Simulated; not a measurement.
# C3H3F5: a spread of methods and bases, part 2 of 2

Gaussian basis; the settings change from run to run. The steps go on from the part before.

## Step 7: HF/def2-mTZVP

Options: relativity set to none.

The input, in.yaml:

```yaml
crystal:
  periodic: [false, false, false]
  atoms:
    - {symbol: F, position_ang: [-2.389933, -0.199795, -0.032263]}
    - {symbol: C, position_ang: [-1.134928, -0.433451, 0.397711]}
    - {symbol: F, position_ang: [-0.859990, -1.746887, 0.197450]}
    - {symbol: C, position_ang: [-0.159546, 0.394824, -0.419379]}
    - {symbol: F, position_ang: [-0.400133, 1.714656, -0.162338]}
    - {symbol: C, position_ang: [1.281966, 0.062615, -0.081070]}
    - {symbol: F, position_ang: [1.517144, 0.307213, 1.229503]}
    - {symbol: F, position_ang: [2.105528, 0.847263, -0.805119]}
    - {symbol: H, position_ang: [-1.081177, -0.215147, 1.467817]}
    - {symbol: H, position_ang: [-0.329689, 0.197502, -1.483363]}
    - {symbol: H, position_ang: [1.515959, -0.985795, -0.288350]}
basis:
  gaussian: {orbitals: def2-mTZVP}
hamiltonian: {xc: {name: HF}, pseudopotentials: {relativity: none}}
output: {forces: true}
```

On the command line:

```console
> dft run in.yaml --threads 4 --pin off --events-out ev --progress --plain --max-ram 11315MiB
```

The log of the run (excerpt; [...] marks lines left out):

```text
Functional definition: HF
  name "HF"
  cite "Fock, Z. Phys. 61, 126 (1930) doi:10.1007/BF01340294"
  parent pbe
[...]
1370 factors; integrals over basis functions are off by at most 1.2e-3 eV
[...]
mean field -16674.47243767 eV, -612.7755597209 hartree, gradient 1.4e-5 eV, S^2 0.000000; 0 other end points of the search recorded, 0 dependent functions left out
[...]
reference -16674.47243767 eV, -612.7755597209 hartree; 33, 33 occupied and 128, 128 virtual orbitals, 1370 factors
Total energy: -16674.47243767 eV, -612.7755597209 hartree
Atom 0 at    -2.389933    -0.199795    -0.032263 Å, force     0.744124    -0.226271     0.216544 eV/Å
Atom 1 at    -1.134928    -0.433451     0.397711 Å, force    -0.451047    -0.223277     0.385737 eV/Å
Atom 2 at    -0.859990    -1.746887     0.197450 Å, force    -0.213177     0.766583     0.070896 eV/Å
Atom 3 at    -0.159546     0.394824    -0.419379 Å, force    -0.142419     0.312677    -0.402719 eV/Å
Atom 4 at    -0.400133     1.714656    -0.162338 Å, force     0.095743    -0.650528    -0.115915 eV/Å
Atom 5 at     1.281966     0.062615    -0.081070 Å, force     0.595909    -0.014817     0.140725 eV/Å
Atom 6 at     1.517144     0.307213     1.229503 Å, force    -0.081548    -0.118551    -0.779770 eV/Å
Atom 7 at     2.105528     0.847263    -0.805119 Å, force    -0.474568    -0.467182     0.483861 eV/Å
Atom 8 at    -1.081177    -0.215147     1.467817 Å, force    -0.076325    -0.176295    -0.616738 eV/Å
Atom 9 at    -0.329689     0.197502    -1.483363 Å, force     0.088316     0.166681     0.487394 eV/Å
Atom 10 at     1.515959    -0.985795    -0.288350 Å, force    -0.085009     0.630980     0.129985 eV/Å
Dipole moment:     0.036470    -0.346560    -0.079034 e Å
```

Run time: 0.8 s. Hardware: 4 threads of AMD EPYC 9R45, shared host.

Largest force 0.823 eV/Å, dipole 1.72 D.

## Step 8: rPW86-PBE/cc-pVTZ

This run has high accuracy, the search for lower states set to off.

Edit in.yaml of step 7 so:

```diff
@@ -15,4 +15,6 @@
 basis:
-  gaussian: {orbitals: def2-mTZVP}
-hamiltonian: {xc: {name: HF}, pseudopotentials: {relativity: none}}
+  gaussian: {orbitals: cc-pVTZ}
+hamiltonian: {xc: {name: rPW86-PBE}}
+accuracy: high
+scf: {lower_state_search: off}
 output: {forces: true}
```

Same command.

The log of the run (excerpt; [...] marks lines left out):

```text
Functional definition: rPW86-PBE
  name "rPW86-PBE"
  cite "Murray, Lee & Langreth, J. Chem. Theory Comput. 5, 2754 (2009) doi:10.1021/ct900365q"
  cite "Perdew, Burke & Ernzerhof, Phys. Rev. Lett. 77, 3865 (1996) doi:10.1103/PhysRevLett.77.3865"
  parent pbe
[...]
5100 factors; integrals over basis functions are off by at most 2.5e-8 eV
[...]
mean field -16778.70476474 eV, -616.6060270895 hartree, gradient 3.5e-8 eV, S^2 0.000000; 0 other end points of the search recorded, 0 dependent functions left out
[...]
reference -16778.70477578 eV, -616.6060274954 hartree; 33, 33 occupied and 249, 249 virtual orbitals, 5100 factors
Total energy: -16778.70477578 eV, -616.6060274954 hartree
Atom 0 at    -2.389933    -0.199795    -0.032263 Å, force    -1.141549     0.248142    -0.336191 eV/Å
Atom 1 at    -1.134928    -0.433451     0.397711 Å, force     0.481060     0.575132     0.502860 eV/Å
Atom 2 at    -0.859990    -1.746887     0.197450 Å, force     0.258114    -1.202727    -0.131921 eV/Å
Atom 3 at    -0.159546     0.394824    -0.419379 Å, force     0.065326    -0.670050    -0.320255 eV/Å
Atom 4 at    -0.400133     1.714656    -0.162338 Å, force    -0.194995     1.113961     0.182177 eV/Å
Atom 5 at     1.281966     0.062615    -0.081070 Å, force    -0.441814    -0.770509    -0.381040 eV/Å
Atom 6 at     1.517144     0.307213     1.229503 Å, force     0.204625     0.179209     1.188252 eV/Å
Atom 7 at     2.105528     0.847263    -0.805119 Å, force     0.751777     0.671942    -0.688641 eV/Å
Atom 8 at    -1.081177    -0.215147     1.467817 Å, force     0.026763     0.044799     0.127580 eV/Å
Atom 9 at    -0.329689     0.197502    -1.483363 Å, force    -0.027033    -0.049503    -0.111341 eV/Å
Atom 10 at     1.515959    -0.985795    -0.288350 Å, force     0.017726    -0.140397    -0.031479 eV/Å
Dipole moment:     0.021157    -0.255651    -0.061390 e Å
Checks for a lower state left out: stability, starts, cluster_reference, orbital_swaps, neighbouring_geometries, increment
```

Run time: 10 s. Hardware: 4 threads of AMD EPYC 9R45, shared host; peak memory 1.8 GiB.

Largest force 1.237 eV/Å, dipole 1.27 D.

## Step 9: wB97M-V/6-31G

Options: multiplicity 3, restricted open-shell orbitals, atoms shaken by 0.08 Å.

The input, in.yaml:

```yaml
crystal:
  periodic: [false, false, false]
  atoms:
    - {symbol: F, position_ang: [-2.321693, -0.224057, 0.062637]}
    - {symbol: C, position_ang: [-1.191483, -0.578975, 0.454696]}
    - {symbol: F, position_ang: [-0.896049, -1.771759, 0.124581]}
    - {symbol: C, position_ang: [-0.152285, 0.321060, -0.460313]}
    - {symbol: F, position_ang: [-0.450246, 1.735825, -0.098255]}
    - {symbol: C, position_ang: [1.344583, 0.184798, -0.008406]}
    - {symbol: F, position_ang: [1.614322, 0.273879, 1.269722]}
    - {symbol: F, position_ang: [2.127796, 0.911101, -0.933994]}
    - {symbol: H, position_ang: [-1.027221, -0.306735, 1.463296]}
    - {symbol: H, position_ang: [-0.439108, 0.230113, -1.645615]}
    - {symbol: H, position_ang: [1.613220, -1.130790, -0.340672]}
basis:
  gaussian: {orbitals: 6-31G}
magnetization: {spin_polarized: false, initial_magnetization: 2}
hamiltonian: {xc: {name: wB97M-V}}
```

Same command.

The log of the run (excerpt; [...] marks lines left out):

```text
Functional definition: wB97M-V
  name "wB97M-V"
  cite "Mardirossian & Head-Gordon, J. Chem. Phys. 144, 214110 (2016) doi:10.1063/1.4952647"
  cite "Becke, J. Chem. Phys. 107, 8554 (1997) doi:10.1063/1.475007"
  cite "Vydrov & Van Voorhis, J. Chem. Phys. 133, 244103 (2010) doi:10.1063/1.3521275"
  # Of w^i u^j: cxij and so on, Table III.
[...]
  gx(w, u) = 1 - cx + cx01*u + cx10*w
  gss(w, u) = css00 + css04*u^4 + css10*w + css20*w^2 + css43*w^4*u^3
  gos(w, u) = cos00 + cos10*w + (cos20 + cos21*u)*w^2 + (cos60 + cos61*u)*w^6
[...]
      + integral(e_c_pw_mod_opposite_spin*gos(b97_w_opposite, b97_u_opposite)) + vv10(b, c)
853 factors; integrals over basis functions are off by at most 1.9e-4 eV
336 factors; integrals over basis functions are off by at most 3.7e-6 eV
[...]
mean field -16725.12506931 eV, -614.6370096002 hartree, gradient 5.6e-5 eV, S^2 2.000000; 2 other end points of the search recorded, 0 dependent functions left out
reference -16725.12509188 eV, -614.6370104295 hartree; 34, 32 occupied and 44, 46 virtual orbitals, 853 factors
Total energy: -16725.12509188 eV, -614.6370104295 hartree
```

Run time: 4.5 s. Hardware: 4 threads of AMD EPYC 9R45, shared host.

## Step 10: PBE/def2-TZVPP

Set apart from the defaults: unrestricted orbitals.

The input, in.yaml:

```yaml
crystal:
  periodic: [false, false, false]
  atoms:
    - {symbol: F, position_ang: [-2.389933, -0.199795, -0.032263]}
    - {symbol: C, position_ang: [-1.134928, -0.433451, 0.397711]}
    - {symbol: F, position_ang: [-0.859990, -1.746887, 0.197450]}
    - {symbol: C, position_ang: [-0.159546, 0.394824, -0.419379]}
    - {symbol: F, position_ang: [-0.400133, 1.714656, -0.162338]}
    - {symbol: C, position_ang: [1.281966, 0.062615, -0.081070]}
    - {symbol: F, position_ang: [1.517144, 0.307213, 1.229503]}
    - {symbol: F, position_ang: [2.105528, 0.847263, -0.805119]}
    - {symbol: H, position_ang: [-1.081177, -0.215147, 1.467817]}
    - {symbol: H, position_ang: [-0.329689, 0.197502, -1.483363]}
    - {symbol: H, position_ang: [1.515959, -0.985795, -0.288350]}
basis:
  gaussian: {orbitals: def2-TZVPP}
magnetization: {spin_polarized: true, initial_magnetization: 0}
hamiltonian: {xc: {name: PBE}}
output: {forces: true}
```

Same command.

The log of the run (excerpt; [...] marks lines left out):

```text
Functional definition: PBE
  name "PBE"
  cite "Perdew, Burke & Ernzerhof, Phys. Rev. Lett. 77, 3865 (1996) doi:10.1103/PhysRevLett.77.3865"
  parent pbe
[...]
1497 factors; their error is unknown
[...]
mean field -16734.57576136 eV, -614.9843161272 hartree, gradient 6.4e-5 eV, S^2 0.000000; 0 other end points of the search recorded, 0 dependent functions left out
[...]
reference -16734.57579068 eV, -614.9843172046 hartree; 33, 33 occupied and 257, 257 virtual orbitals, 1497 factors
Total energy: -16734.57579068 eV, -614.9843172046 hartree
Atom 0 at    -2.389933    -0.199795    -0.032263 Å, force    -0.809240     0.179546    -0.232048 eV/Å
Atom 1 at    -1.134928    -0.433451     0.397711 Å, force     0.292139     0.303777     0.191496 eV/Å
Atom 2 at    -0.859990    -1.746887     0.197450 Å, force     0.177706    -0.841585    -0.085293 eV/Å
Atom 3 at    -0.159546     0.394824    -0.419379 Å, force     0.043971    -0.339546    -0.100493 eV/Å
Atom 4 at    -0.400133     1.714656    -0.162338 Å, force    -0.136218     0.758526     0.116621 eV/Å
Atom 5 at     1.281966     0.062615    -0.081070 Å, force    -0.288773    -0.374381    -0.203037 eV/Å
Atom 6 at     1.517144     0.307213     1.229503 Å, force     0.151793     0.122111     0.831806 eV/Å
Atom 7 at     2.105528     0.847263    -0.805119 Å, force     0.535514     0.472116    -0.489449 eV/Å
Atom 8 at    -1.081177    -0.215147     1.467817 Å, force     0.021432     0.068292     0.279299 eV/Å
Atom 9 at    -0.329689     0.197502    -1.483363 Å, force    -0.045017    -0.067221    -0.249771 eV/Å
Atom 10 at     1.515959    -0.985795    -0.288350 Å, force     0.056694    -0.281634    -0.059133 eV/Å
Dipole moment:     0.022277    -0.261125    -0.063030 e Å
```

Run time: 2 s. Hardware: 4 threads of AMD EPYC 9R45, shared host.

Largest force 0.866 eV/Å, dipole 1.29 D, ⟨S²⟩ 0.000.

## Step 11: The runs in one table

| level | charge | multiplicity | geometry | functions | energy (eV) | time |
| --- | --- | --- | --- | --- | --- | --- |
| PBEsol/6-31G* | 0 | 1 | scaled | 126 | -16673.033 | 0.5 s |
| B97M-V/STO-3G | 0 | 1 | relaxed | 43 | -16508.160 | 9 s |
| r2SCAN0/def2-mTZVP | 0 | 1 | relaxed | 161 | -16741.207 | 3.8 s |
| B2GP-PLYP/def2-SVPD | 0 | 1 | relaxed | 199 | -16715.818 | 6 s |
| LC-wPBE/6-31G | 0 | 1 | relaxed, point charge | 78 | -16729.960 | 1.1 s |
| HF/def2-mTZVP | 0 | 1 | relaxed | 161 | -16674.472 | 0.8 s |
| rPW86-PBE/cc-pVTZ | 0 | 1 | relaxed | 282 | -16778.705 | 10 s |
| wB97M-V/6-31G | 0 | 3 | shaken | 78 | -16725.125 | 4.5 s |
| PBE/def2-TZVPP | 0 | 1 | relaxed | 290 | -16734.576 | 2 s |

## Step 12: What came out

This closing draws on all 2 parts.

| quantity | value |
| --- | --- |
| runs | 9 |
| quickest | PBEsol/6-31G*, 0.5 s |
| slowest | rPW86-PBE/cc-pVTZ, 10 s |
| spread of total energies, same state and geometry | 270.5 eV |
| dipole, same state and geometry | 0.71 to 1.72 D |

Run time spans a factor of 20, from PBEsol/6-31G* to rPW86-PBE/cc-pVTZ. The jobs differ in tasks and options as well as level. Total energies at one charge and spin differ by 271 eV between levels, so only differences within one level mean anything. At the PBE0-D4/def2-TZVP geometry and in the same state, the sound runs without point charges leave forces up to 3.08 eV/Å (B97M-V/STO-3G), against 3.9 eV/Å where the atoms were moved. At that geometry and state the dipole changes by 140 % between the lowest and highest value.
